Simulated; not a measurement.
# MnS (Pm-3m): spin response to a magnetic field

Aim: the spin response to a magnetic field, for MnS (Pm-3m), run from a script.

Program: the Python package of the program. Level of theory: DFT r2SCAN, plane waves, PAW. These are calculated values, not measurements.

## Step 1: The structure

It takes space group Pm-3m (No. 221, cubic). The conventional cell has a = 3.099 Å, b = 3.099 Å, c = 3.099 Å, α = 90.00°, β = 90.00°, γ = 90.00°. Around Mn (site symmetry m-3m) lie 8 S at 2.68 Å. Around S (site symmetry m-3m) lie 8 Mn at 2.68 Å.

The script holds or builds the structure itself.

## Step 2: Script

Input file mns.py:

```python
"""Response of the spins of MnS to a Zeeman field."""

import dft
from ase import Atoms
import numpy as np

SMEARING = "Fermi-Dirac"
WIDTH_EV = 0.1
XC = "r2scan"
KMESH = (8, 8, 8)

atoms = Atoms(
    ["Mn", "S"],
    scaled_positions=[
        (0.5, 0.5, 0.5),
        (0.0, 0.0, 0.0),
    ],
    cell=[
        (3.09904, 0.0, 0.0),
        (0.0, 3.09904, 0.0),
        (0.0, 0.0, 3.09904),
    ],
    pbc=True,
)
atoms.set_initial_magnetic_moments([4, 0.0])
system = dft.Crystal.from_ase(atoms)

model = (
    system.calculation()
    .occupations(SMEARING, width=WIDTH_EV)
    .functional(XC)
    .kpoints(*KMESH, center="gamma")
    .spin("collinear")
)
# the field acts on the spins alone; such large fields lift the response over the noise
rows = []
for tesla in [0, 100, 200, 400]:
    data = (model.magnetic_field(tesla) if tesla else model).run(threads=1).report
    rows.append((tesla, data["magnetization_mub"], data["free_energy_ev"], data["components"].get("e_zeeman", 0.0)))
for row in rows:
    print("; ".join(f"{name} = {round(v, 4) if isinstance(v, float) else v}" for name, v in zip(["B (T)", "moment muB", "F eV", "Zeeman term eV"], row)))
slope = np.polyfit([row[0] for row in rows], [row[1] for row in rows], 1)[0]
print(f"dM/dB = {1000 * slope:.4f} muB per 1000 T per cell")
```

## Step 3: What the engine is handed

The package turns the script's settings into the engine's input (first run):

```yaml
crystal:
  lattice:
    - [3.09904, 0.0, 0.0]
    - [0.0, 3.09904, 0.0]
    - [0.0, 0.0, 3.09904]
  atoms:
    - { symbol: Mn, position: [0.5, 0.5, 0.5], spin: 4.0 }
    - { symbol: S, position: [0.0, 0.0, 0.0], spin: 0.0 }
kpoints:
  mp_grid:
    grid: [8, 8, 8]
    shift: [0.0, 0.0, 0.0]
hamiltonian:
  xc: r2scan
magnetization:
  spin_polarized: true
scf:
  occupations:
    method: fermi_dirac
    width: 0.1
```

## Step 4: Launch

On the command line:

```console
> python mns.py
```

The program printed:

```text
DeckWarning: basis.ecutwfc = 500 eV, auto-derived from the records' recommended cutoffs: set by Mn (their level for a meta-GGA)
B (T) = 0; moment muB = 4.6349; F eV = -4810.5458; Zeeman term eV = 0.0
B (T) = 100; moment muB = 4.6421; F eV = -4810.5727; Zeeman term eV = -0.0269
B (T) = 200; moment muB = 4.6493; F eV = -4810.5996; Zeeman term eV = -0.0538
B (T) = 400; moment muB = 4.6633; F eV = -4810.6535; Zeeman term eV = -0.108
dM/dB = 0.0709 muB per 1000 T per cell
```

(Warnings from the package without file and line.)

It took 24 s on 1 thread of Intel Xeon Platinum 8259CL at 2.50GHz (Skylake/Cascade Lake), shared host; peak memory 0.47 GiB.

## Step 5: Inputs of later runs

The engine's inputs for the other runs:

Run 2, against run 1:

```diff
@@ -16,0 +17 @@
+  magnetic_field: 100.0
```

Run 3, against run 1:

```diff
@@ -16,0 +17 @@
+  magnetic_field: 200.0
```

Run 4, against run 1:

```diff
@@ -16,0 +17 @@
+  magnetic_field: 400.0
```

Lines on the test bed's own set-up are left out of the output.

## Step 6: The runs side by side

One row for each of the 4 runs:

| run | field (T) | energy from run 4 (meV/atom) | moment (μB/cell) | SCF cycles | CPU time (s) |
| --- | --- | --- | --- | --- | --- |
| 1 | 0.0 | 53.82 | 4.63 | 14 | 6.4 |
| 2 | 100.0 | 40.40 | 4.64 | 14 | 5.6 |
| 3 | 200.0 | 26.95 | 4.65 | 13 | 5.3 |
| 4 | 400.0 | 0.00 | 4.66 | 13 | 5.2 |

Energies are free energies F = E - TS of the smeared occupations. 

## Step 7: Outcome

| quantity | value |
| --- | --- |
| dM/dB | 0.0709 μB per 1000 T per cell |
| runs compared | 4 |
| range of energy | 53.82 meV/atom |

What this shows: All 4 runs converged, in 13 to 14 cycles. Caveats:
- The magnetic order follows from the starting moments and needn't be the lowest.
- For a metal this k-point mesh is coarse: on a finer one energies can move by several to tens of meV an atom and pressures by half a GPa or more, differences at one mesh by less.
- With one magnetic atom the cell can hold only ferromagnetic order.
- Without a Hubbard U or exact exchange, semilocal functionals often make such 3d compounds metallic or too weakly gapped.
- r2SCAN tends to overestimate the moments of itinerant magnets.
- This cell is a computed structure, which may not be the phase found in nature.
- Orbital magnetism is left out. The response of a metal hangs strongly on mesh and smearing, and a straight-line fit holds only where the moment is linear in the field.
